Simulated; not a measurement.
# SnH₄+ (doublet): one geometry, many settings at a displaced geometry (v2), part 2 of 2

Gaussian basis; the settings change from run to run. Earlier steps stand in the parts before.

## Step 7: BCCD on UHF/def2-SVP

File in.yaml:

```yaml
crystal:
  periodic: [false, false, false]
  atoms:
    - {symbol: Sn, position_ang: [0.003009, 0.001589, 0.000366]}
    - {symbol: H, position_ang: [0.414243, 1.161567, 1.162249]}
    - {symbol: H, position_ang: [-0.667330, -1.170787, 1.154338]}
    - {symbol: H, position_ang: [-0.576400, 1.071517, -1.131569]}
    - {symbol: H, position_ang: [0.475048, -1.249392, -1.228172]}
basis:
  gaussian: {orbitals: def2-SVP}
total_charge: 1
magnetization: {spin_polarized: true, initial_magnetization: 1}
correlation: {method: bccd, electrons: outside_noble_gas}
```

The run is started by

```
$ dft run in.yaml --threads 1 --pin off --events-out ev --progress --plain --max-ram 2393MiB
```

What it wrote:

```text
Functional definition: HF
  name "HF"
  cite "Fock, Z. Phys. 61, 126 (1930) doi:10.1007/BF01340294"
  parent pbe
  exchange = exact_x
  correlation = 0
546 factors; integrals over basis functions are off by at most 4.2e-4 eV
mean field evaluation 1: about -5856.3254 eV, gradient 6.1e0 eV
mean field evaluation 2: about -5856.3315 eV, gradient 6.1e0 eV
mean field evaluation 4: about -5856.8768 eV, gradient 1.1e0 eV
mean field evaluation 8: about -5856.9340 eV, gradient 2.7e-1 eV
mean field evaluation 16: about -5856.9462 eV, gradient 1.5e-6 eV
mean field evaluation 32: about -5856.9462 eV, gradient 1.3e-3 eV
mean field evaluation 64: about -5854.5516 eV, gradient 9.4e-1 eV
mean field evaluation 96: about -5854.5393 eV, gradient 4.3e-4 eV
mean field -5856.94619732 eV, -215.2388027709 hartree, gradient 1.5e-6 eV, S^2 0.823450; 7 other end points of the search recorded, 0 dependent functions left out
determinant -5856.94619732 eV, -215.2388027709 hartree, with singles and doubles -5860.22507045 eV, -215.3592991357 hartree
determinant -5854.53933356 eV, -215.1503521589 hartree, with singles and doubles -5858.10525290 eV, -215.2813972779 hartree
determinant -5854.46297265 eV, -215.1475459473 hartree, with singles and doubles -5858.03166134 eV, -215.2786928378 hartree
9 core orbitals not correlated: weight in the atoms' cores, before any rotation towards them, 0.998 or more for the frozen orbitals, at most 0.002 for the correlated occupied ones
reference -5856.94619732 eV, -215.2388027709 hartree; 4, 3 occupied and 33, 34 virtual orbitals, 546 factors
second order -2.35692864 eV of doubles, -0.00000000 eV of singles
cycle   1  -3.25981231 eV  change   -1.6e-1 eV  update   2.6e-2
cycle   2  -3.26018780 eV  change   -3.8e-4 eV  update   1.1e-2
cycle   3  -3.26322311 eV  change   -3.0e-3 eV  update   6.3e-3
cycle   4  -3.26621295 eV  change   -3.0e-3 eV  update   4.0e-3
cycle   5  -3.26742679 eV  change   -1.2e-3 eV  update   2.3e-3
cycle   6  -3.26713765 eV  change    2.9e-4 eV  update   1.1e-3
cycle   7  -3.26672770 eV  change    4.1e-4 eV  update   4.8e-4
cycle   8  -3.26653492 eV  change    1.9e-4 eV  update   2.0e-4
cycle   9  -3.26652186 eV  change    1.3e-5 eV  update   7.5e-5
cycle  10  -3.26651910 eV  change    2.8e-6 eV  update   3.1e-5
cycle  11  -3.26652098 eV  change   -1.9e-6 eV  update   1.3e-5
cycle  12  -3.26652040 eV  change    5.8e-7 eV  update   4.2e-6
Total energy: -5860.21271772 eV, -215.3588451815 hartree
```

Wall time 1.7 s (1 thread of Arm Neoverse V2, shared host).

From the report: ⟨S²⟩ of the determinant 0.823 (pure doublet: 0.75); correlation -3.2665 eV; largest double amplitude 0.07.

## Step 8: CCSD on ROHF/def2-SVP

in.yaml: that of step 7 with these lines changed.

```diff
@@ -11,3 +11,4 @@
 total_charge: 1
-magnetization: {spin_polarized: true, initial_magnetization: 1}
-correlation: {method: bccd, electrons: outside_noble_gas}
+magnetization: {spin_polarized: false, initial_magnetization: 1}
+correlation: {method: ccsd, electrons: all}
+scf: {lower_state_search: off}
```

Same command.

What it wrote:

```text
Functional definition: HF
  name "HF"
  cite "Fock, Z. Phys. 61, 126 (1930) doi:10.1007/BF01340294"
  parent pbe
  exchange = exact_x
  correlation = 0
these checks for a lower state are left out or cut short: stability, starts, cluster_reference, orbital_swaps, neighbouring_geometries, increment
546 factors; integrals over basis functions are off by at most 4.2e-4 eV
mean field evaluation 1: about -5856.2878 eV, gradient 7.2e0 eV
mean field evaluation 2: about -5856.2938 eV, gradient 7.2e0 eV
mean field evaluation 4: about -5856.6175 eV, gradient 4.5e-1 eV
mean field evaluation 8: about -5856.6263 eV, gradient 5.0e-2 eV
mean field -5856.62651295 eV, -215.2270545868 hartree, gradient 3.4e-6 eV, S^2 0.750000; 0 other end points of the search recorded, 0 dependent functions left out
reference -5856.62651295 eV, -215.2270545868 hartree; 13, 12 occupied and 33, 34 virtual orbitals, 546 factors
second order -3.88541595 eV of doubles, -0.12448169 eV of singles
cycle   1  -4.52309917 eV  change   -5.1e-1 eV  update   7.2e-2
cycle   2  -4.79699097 eV  change   -2.7e-1 eV  update   3.1e-2
cycle   3  -4.82507696 eV  change   -2.8e-2 eV  update   1.3e-2
cycle   4  -4.83061323 eV  change   -5.5e-3 eV  update   8.0e-3
cycle   5  -4.83355735 eV  change   -2.9e-3 eV  update   4.3e-3
cycle   6  -4.83278655 eV  change    7.7e-4 eV  update   1.6e-3
cycle   7  -4.83365792 eV  change   -8.7e-4 eV  update   9.1e-4
cycle   8  -4.83361281 eV  change    4.5e-5 eV  update   4.3e-4
cycle   9  -4.83345646 eV  change    1.6e-4 eV  update   1.5e-4
cycle  10  -4.83353195 eV  change   -7.5e-5 eV  update   5.3e-5
cycle  11  -4.83352447 eV  change    7.5e-6 eV  update   1.8e-5
Total energy: -5861.46003742 eV, -215.4046833348 hartree
Checks for a lower state left out: stability, starts, cluster_reference, orbital_swaps, neighbouring_geometries, increment
```

Wall time 2.1 s (1 thread of Arm Neoverse V2, shared host).

From the report: correlation -4.8335 eV; T1 0.019; largest double amplitude 0.06.

## Step 9: BCCD(T) on UHF/def2-SVP

in.yaml: that of step 8 with these lines changed.

```diff
@@ -11,4 +11,3 @@
 total_charge: 1
-magnetization: {spin_polarized: false, initial_magnetization: 1}
-correlation: {method: ccsd, electrons: all}
-scf: {lower_state_search: off}
+magnetization: {spin_polarized: true, initial_magnetization: 1}
+correlation: {method: bccd_t, electrons: valence}
```

Launched as before.

What it wrote:

```text
Functional definition: HF
  name "HF"
  cite "Fock, Z. Phys. 61, 126 (1930) doi:10.1007/BF01340294"
  parent pbe
  exchange = exact_x
  correlation = 0
546 factors; integrals over basis functions are off by at most 4.2e-4 eV
mean field evaluation 1: about -5856.3254 eV, gradient 6.1e0 eV
mean field evaluation 2: about -5856.3315 eV, gradient 6.1e0 eV
mean field evaluation 4: about -5856.8768 eV, gradient 1.1e0 eV
mean field evaluation 8: about -5856.9340 eV, gradient 2.7e-1 eV
mean field evaluation 16: about -5856.9462 eV, gradient 1.5e-6 eV
mean field evaluation 32: about -5856.9462 eV, gradient 1.3e-3 eV
mean field evaluation 64: about -5854.5516 eV, gradient 9.4e-1 eV
mean field evaluation 96: about -5854.5393 eV, gradient 4.3e-4 eV
mean field -5856.94619732 eV, -215.2388027709 hartree, gradient 1.5e-6 eV, S^2 0.823450; 7 other end points of the search recorded, 0 dependent functions left out
determinant -5856.94619732 eV, -215.2388027709 hartree, with singles and doubles -5860.97907641 eV, -215.3870083439 hartree
determinant -5854.53933356 eV, -215.1503521589 hartree, with singles and doubles -5858.83378613 eV, -215.3081703802 hartree
determinant -5854.46297265 eV, -215.1475459473 hartree, with singles and doubles -5858.74446253 eV, -215.3048877985 hartree
4 core orbitals not correlated: weight in the atoms' cores, before any rotation towards them, 1.000 or more for the frozen orbitals, at most 0.000 for the correlated occupied ones
reference -5856.94619732 eV, -215.2388027709 hartree; 9, 8 occupied and 33, 34 virtual orbitals, 546 factors
second order -3.11407998 eV of doubles, -0.00000000 eV of singles
cycle   1  -4.03704060 eV  change   -4.2e-3 eV  update   1.4e-2
cycle   2  -4.03148916 eV  change    5.6e-3 eV  update   7.0e-3
cycle   3  -4.02810344 eV  change    3.4e-3 eV  update   4.9e-3
cycle   4  -4.03012184 eV  change   -2.0e-3 eV  update   3.1e-3
cycle   5  -4.03157980 eV  change   -1.5e-3 eV  update   1.5e-3
cycle   6  -4.03136711 eV  change    2.1e-4 eV  update   5.4e-4
cycle   7  -4.03131938 eV  change    4.8e-5 eV  update   2.1e-4
cycle   8  -4.03122370 eV  change    9.6e-5 eV  update   8.3e-5
cycle   9  -4.03118667 eV  change    3.7e-5 eV  update   3.5e-5
cycle  10  -4.03117720 eV  change    9.5e-6 eV  update   1.4e-5
perturbative correction -0.12814610 eV, -0.0047092823 hartree
Total energy: -5861.10552062 eV, -215.3916550828 hartree
```

Run time: 3.7 s. Hardware: 1 thread of Arm Neoverse V2, shared host.

From the report: ⟨S²⟩ of the determinant 0.823 (pure doublet: 0.75); correlation -4.1593 eV; largest double amplitude 0.07.

## Step 10: CASSCF(5,4)/def2-SVP

in.yaml: that of step 9 with these lines changed.

```diff
@@ -9,5 +9,6 @@
 basis:
-  gaussian: {orbitals: def2-SVP}
+  gaussian: {orbitals: def2-SVP, fitting: {mean_field: def2-universal-jkfit}}
 total_charge: 1
-magnetization: {spin_polarized: true, initial_magnetization: 1}
-correlation: {method: bccd_t, electrons: valence}
+magnetization: {spin_polarized: false, initial_magnetization: 1}
+correlation: {active_space: {window: {electrons: 5, orbitals: 4}}}
+scf: {lower_state_search: light}
```

Launched as before.

What it wrote:

```text
Functional definition: HF
  name "HF"
  cite "Fock, Z. Phys. 61, 126 (1930) doi:10.1007/BF01340294"
  parent pbe
  exchange = exact_x
  correlation = 0
290 factors; integrals over basis functions are off by at most 4.0e-1 eV
mean field evaluation 1: about -5856.2946 eV, gradient 7.1e0 eV
mean field evaluation 2: about -5856.5928 eV, gradient 1.7e0 eV
mean field evaluation 4: about -5856.6184 eV, gradient 2.4e-1 eV
mean field evaluation 8: about -5855.5857 eV, gradient 6.5e0 eV
mean field evaluation 16: about -5856.6164 eV, gradient 5.7e-1 eV
mean field -5856.62488260 eV, -215.2269946727 hartree, gradient 3.4e-6 eV, S^2 0.750000; 4 other end points of the search recorded, 0 dependent functions left out
reference -5856.62488260 eV, -215.2269946727 hartree; 13, 12 occupied and 33, 34 virtual orbitals, 290 factors
state -5857.35569027 eV, -215.2538513593 hartree
Total energy: -5857.35569027 eV, -215.2538513593 hartree
```

Wall time 0.69 s (1 thread of Arm Neoverse V2, shared host).

From the report: 24 determinants; active occupations 1.99, 1.95, 1.00, 0.05.

## Step 11: All runs side by side

Where basis and cores are those of an earlier UCCSDT(Q)/def2-SVP run (-5860.3300 eV), and the state is the same kind, the miss against it is given.

| level | correlated | functions | energy (eV) | from UCCSDT(Q) (meV) | time |
| --- | --- | --- | --- | --- | --- |
| CASSCF(3,4)/def2-SVP |  | 46 | -5857.4665 | 2863.5 | 1.1 s |
| CCSD(T)/def2-SVP (on PBE0 orbitals) | outside noble gas | 46 | -5860.2156 | 114.4 | 3.2 s |
| CCSD on ROHF/def2-SVP | outside noble gas | 46 | -5860.2120 | 118.0 | 2.3 s |
| HF/def2-SVP |  | 46 | -5856.6265 | 3703.5 | 0.6 s |
| CCSD(T) on ROHF/def2-SVP | outside noble gas | 46 | -5860.3003 | 29.7 | 2 s |
| BCCD on UHF/def2-SVP | outside noble gas | 46 | -5860.2127 | 117.3 | 1.7 s |
| CCSD on ROHF/def2-SVP | all | 46 | -5861.4600 |  | 2.1 s |
| BCCD(T) on UHF/def2-SVP | valence | 46 | -5861.1055 |  | 3.7 s |
| CASSCF(5,4)/def2-SVP |  | 46 | -5857.3557 | 2974.3 | 0.69 s |

## Step 12: Summary of results

The summary covers parts 1 to 2.

| quantity | value |
| --- | --- |
| runs | 9 |
| quickest | HF/def2-SVP, 0.6 s |
| slowest | BCCD(T) on UHF/def2-SVP, 3.7 s |

What this shows: Total energies in different bases, with other cores or another treatment of relativity can't be set against each other. BCCD(T) on UHF/def2-SVP took 6 times as long as HF/def2-SVP; the jobs differ in more than the method. Among the correlated runs with a miss given, it spans +30 to +118 meV. Hartree-Fock, CASSCF and CASCI lack dynamic correlation by design. Cores frozen from Kohn-Sham orbitals shift the total energy.
